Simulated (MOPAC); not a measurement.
**BCl3 (boron trichloride) at MNDO**

Wanted: a geometry optimisation of BCl3 (boron trichloride). 

The calculation is run with MOPAC 23.2.5.

**Experimental background.**

NIST-JANAF tables quotes, for the gas at 298.15 K: heat of formation -96.3 kcal/mol.

The results are compared with them further down.

### Step 1. The molecule

BCl3 has 4 atoms, charge 0, and is taken as a singlet. SMILES: `ClB(Cl)Cl`. All atoms were displaced at random from a relaxed shape. The run starts from this shape.

Bond lengths: Cl1–B2 1.725 Å, B2–Cl3 1.721 Å, B2–Cl4 1.729 Å. Angles: Cl1–B2–Cl3 119.6°, Cl1–B2–Cl4 120.1°, Cl3–B2–Cl4 120.3°.

### Step 2. A geometry optimisation at MNDO

Input file run.mop:

```
mndo precise disp cycles=300 gradients gnorm=0.01 ef threads=1 aux(precision=6)
BCl3, MNDO

Cl    -0.269333     0.518663     1.634012
B      0.000772     0.013731     0.006582
Cl     0.940512    -1.394950    -0.301591
Cl    -0.689799     0.905674    -1.303378
```

The run is started by

```bash
$ mopac run.mop
```

run.out:

```text
MOPAC v23.2.5
MNDO CALCULATION RESULTS

 *  MNDO       - The MNDO Hamiltonian to be used
 *  PRECISE    - TIGHTER CRITERIA TO BE USED
 *  EF         - USE EF ROUTINE FOR MINIMUM SEARCH
 *  THREADS=1  - MULTI-THREADING NOT USED
 *  CYCLES=    - DO A MAXIMUM OF 300 STEPS
 *  GNORM      - EXIT WHEN GRADIENT NORM DROPS BELOW 0.010
 *  AUX        - OUTPUT AUXILIARY INFORMATION
 *  GRADIENTS  - ALL GRADIENTS TO BE PRINTED
 *  DISP       - PRINT DISPERSION AND HYDROGEN BOND ENERGIES
mndo precise disp cycles=300 gradients gnorm=0.01 ef threads=1 aux(precision=6)
 BCl3, MNDO

   ATOM   CHEMICAL          X               Y               Z
  NUMBER   SYMBOL      (ANGSTROMS)     (ANGSTROMS)     (ANGSTROMS)

     1      Cl         -0.26933300  *   0.51866300  *   1.63401200  *
     2       B          0.00077200  *   0.01373100  *   0.00658200  *
     3      Cl          0.94051200  *  -1.39495000  *  -0.30159100  *
     4      Cl         -0.68979900  *   0.90567400  *  -1.30337800  *

          CARTESIAN COORDINATES

    NO.       ATOM           X           Y           Z

     1        Cl         -0.2693      0.5187      1.6340
     2         B          0.0008      0.0137      0.0066
     3        Cl          0.9405     -1.3950     -0.3016
     4        Cl         -0.6898      0.9057     -1.3034

           Empirical Formula: Cl3 B  =     4 atoms

      MOLECULAR POINT GROUP   :   C2v

      RHF CALCULATION, NO. OF DOUBLY OCCUPIED LEVELS = 12

          Geometry optimization using EF

          DIAGONAL MATRIX USED AS START HESSIAN

 CYCLE:     1 TIME:   0.008 TIME LEFT:  2.00D  GRAD.:    54.192 HEAT: -85.80995
 CYCLE:     2 TIME:   0.000 TIME LEFT:  2.00D  GRAD.:    29.156 HEAT: -86.92401
 CYCLE:     3 TIME:   0.000 TIME LEFT:  2.00D  GRAD.:    13.759 HEAT: -87.32151
 CYCLE:     4 TIME:   0.000 TIME LEFT:  2.00D  GRAD.:     6.137 HEAT: -87.42516
 CYCLE:     5 TIME:   0.008 TIME LEFT:  2.00D  GRAD.:     7.084 HEAT: -87.42989
 CYCLE:     6 TIME:   0.000 TIME LEFT:  2.00D  GRAD.:     1.915 HEAT: -87.45210
 CYCLE:     7 TIME:   0.000 TIME LEFT:  2.00D  GRAD.:     0.687 HEAT: -87.45546
 CYCLE:     8 TIME:   0.000 TIME LEFT:  2.00D  GRAD.:     0.186 HEAT: -87.45634
 CYCLE:     9 TIME:   0.000 TIME LEFT:  2.00D  GRAD.:     0.092 HEAT: -87.45636
 CYCLE:    10 TIME:   0.000 TIME LEFT:  2.00D  GRAD.:     0.060 HEAT: -87.45637
 CYCLE:    11 TIME:   0.000 TIME LEFT:  2.00D  GRAD.:     0.032 HEAT: -87.45637
 CYCLE:    12 TIME:   0.000 TIME LEFT:  2.00D  GRAD.:     0.011 HEAT: -87.45637
 CYCLE:    13 TIME:   0.008 TIME LEFT:  2.00D  GRAD.:     0.003 HEAT: -87.45637

     GRADIENT =  0.00291 IS LESS THAN CUTOFF =  0.01000

 -------------------------------------------------------------------------------
 mndo precise disp cycles=300 gradients gnorm=0.01 ef threads=1 aux(precision=6)
 BCl3, MNDO

     GEOMETRY OPTIMISED USING EIGENVECTOR FOLLOWING (EF).
     SCF FIELD WAS ACHIEVED

                              MNDO CALCULATION

          FINAL HEAT OF FORMATION =        -87.45637 KCAL/MOL =    -365.91747 KJ/MOL

          TOTAL ENERGY            =     -26222.54796 KCAL/MOL = ELECTRONIC ENERGY + CORE-CORE REPULSION
          ENERGY OF ATOMS         =      26135.09159 KCAL/MOL
                              SUM =        -87.45637 KCAL/MOL
          DISPERSION ENERGY       =          0.00000 KCAL/MOL
                              SUM =        -87.45637 KCAL/MOL = FINAL HEAT OF FORMATION

          TOTAL ENERGY            =      -1137.11730 EV
          ELECTRONIC ENERGY       =      -2245.10376 EV
          CORE-CORE REPULSION     =       1107.98646 EV
          COSMO AREA              =        117.11 SQUARE ANGSTROMS
          COSMO VOLUME            =        104.27 CUBIC ANGSTROMS

          GRADIENT NORM           =          0.00291          =       0.00145 PER ATOM
          IONIZATION POTENTIAL    =         13.097658 EV
          HOMO LUMO ENERGIES (EV) =        -13.098 -1.913
          NO. OF FILLED LEVELS    =         12
          MOLECULAR WEIGHT        =        117.1690         POINT GROUP:  D3h

          MOLECULAR DIMENSIONS (Angstroms)

            Atom       Atom       Distance
           Cl     3   Cl     1     3.04987
           Cl     4   Cl     1     2.64126
            B     2   Cl     4     0.00001

          SCF CALCULATIONS        =         17

          WALL-CLOCK TIME         =      0.031 SECONDS
          COMPUTATION TIME        =      0.028 SECONDS

       FINAL  POINT  AND  DERIVATIVES

   PARAMETER     ATOM    TYPE            VALUE        GRADIENT
      1          1 Cl    CARTESIAN X    -0.276663      0.000543  KCAL/ANGSTROM
      2          1 Cl    CARTESIAN Y     0.534250      0.000650  KCAL/ANGSTROM
      3          1 Cl    CARTESIAN Z     1.668244      0.000151  KCAL/ANGSTROM
      4          2  B    CARTESIAN X    -0.005127     -0.002144  KCAL/ANGSTROM
      5          2  B    CARTESIAN Y     0.010404     -0.001141  KCAL/ANGSTROM
      6          2  B    CARTESIAN Z     0.009202      0.000270  KCAL/ANGSTROM
      7          3 Cl    CARTESIAN X     0.962088      0.000663  KCAL/ANGSTROM
      8          3 Cl    CARTESIAN Y    -1.425151      0.000426  KCAL/ANGSTROM
      9          3 Cl    CARTESIAN Z    -0.313667     -0.000493  KCAL/ANGSTROM
     10          4 Cl    CARTESIAN X    -0.700788      0.000939  KCAL/ANGSTROM
     11          4 Cl    CARTESIAN Y     0.922126      0.000066  KCAL/ANGSTROM
     12          4 Cl    CARTESIAN Z    -1.326980      0.000072  KCAL/ANGSTROM

   ATOM   CHEMICAL          X               Y               Z
  NUMBER   SYMBOL      (ANGSTROMS)     (ANGSTROMS)     (ANGSTROMS)

     1      Cl         -0.27666260  *   0.53424961  *   1.66824366  *
     2       B         -0.00512695  *   0.01040360  *   0.00920210  *
     3      Cl          0.96208783  *  -1.42515109  *  -0.31366723  *
     4      Cl         -0.70078790  *   0.92212583  *  -1.32698021  *

                             CARTESIAN COORDINATES

   1   Cl       -0.276662603     0.534249614     1.668243657
   2    B       -0.005126949     0.010403595     0.009202100
   3   Cl        0.962087829    -1.425151091    -0.313667234
   4   Cl       -0.700787902     0.922125828    -1.326980209

           Empirical Formula: Cl3 B  =     4 atoms

      MOLECULAR POINT GROUP   :   D3h

                  EIGENVALUES
 -27.96794 -26.50172 -26.50171 -22.48817 -17.47736 -17.47735 -15.51002 -13.42845
 -13.42844 -13.25674 -13.25673 -13.09766  -1.91253  -0.12459   2.20506   2.20507

              NET ATOMIC CHARGES AND DIPOLE CONTRIBUTIONS

  ATOM NO.   TYPE          CHARGE      No. of ELECS.   s-Pop       p-Pop
    1         Cl          -0.060544        7.0605     1.97406     5.08649
    2          B           0.181634        2.8184     1.16269     1.65568
    3         Cl          -0.060545        7.0605     1.97406     5.08649
    4         Cl          -0.060545        7.0605     1.97406     5.08649
 DIPOLE           X         Y         Z       TOTAL
 POINT-CHG.    -0.000    -0.000     0.000     0.000
 HYBRID        -0.000    -0.000     0.000     0.000
 SUM           -0.000    -0.000     0.000     0.000

          ATOMIC ORBITAL ELECTRON POPULATIONS

     Atom    s        px        py        pz
    1 Cl   1.97406   1.90116   1.87878   1.30655
    2  B   1.16269   0.42778   0.55698   0.67092
    3 Cl   1.97406   1.69424   1.44986   1.94239
    4 Cl   1.97406   1.80267   1.74508   1.53874

 *                    *
 * JOB ENDED NORMALLY *
 *                    *

 TOTAL JOB TIME:             0.03 SECONDS

 == MOPAC DONE ==
```

Run time: 0.06 s. Hardware: 1 thread of Arm Neoverse N1, shared host.

Steps, from the record of the run:

```tsv
step	energy from the first frame kept (eV)	largest force (eV/Å)
0	0.0000	1.4736
1	-0.0483	0.9924
2	-0.0655	0.3835
3	-0.0700	0.1991
4	-0.0702	0.2033
5	-0.0712	0.0663
6	-0.0714	0.0244
7	-0.0714	0.0068
8	-0.0714	0.0034
9	-0.0714	0.0019
10	-0.0714	0.0011
11	-0.0714	0.0004
12	-0.0714	0.0001
```

After the run. Bond lengths: Cl1–B2 1.761 Å, B2–Cl3 1.761 Å, B2–Cl4 1.761 Å. Angles: Cl1–B2–Cl3 120.0°, Cl1–B2–Cl4 120.0°, Cl3–B2–Cl4 120.0°.

### Step 3. Results

At MNDO:

| quantity | value |
| --- | --- |
| total energy at the end | -41.78829 Eh |
| dipole moment | 0.00 D |
| HOMO energy | -13.10 eV |
| LUMO energy | -1.91 eV |
| HOMO–LUMO gap | 11.19 eV |
| heat of formation | -87.5 kcal/mol |

What this shows: At the final geometry: Bond lengths: Cl1–B2 1.761 Å, B2–Cl3 1.761 Å, B2–Cl4 1.761 Å. Angles: Cl1–B2–Cl3 120.0°, Cl1–B2–Cl4 120.0°, Cl3–B2–Cl4 120.0°. The optimisation took 12 steps and changed the energy by -0.071 eV. The measured heat of formation at 298 K is -96.3 kcal/mol (NIST-JANAF tables); the method is off by +8.9 kcal/mol.
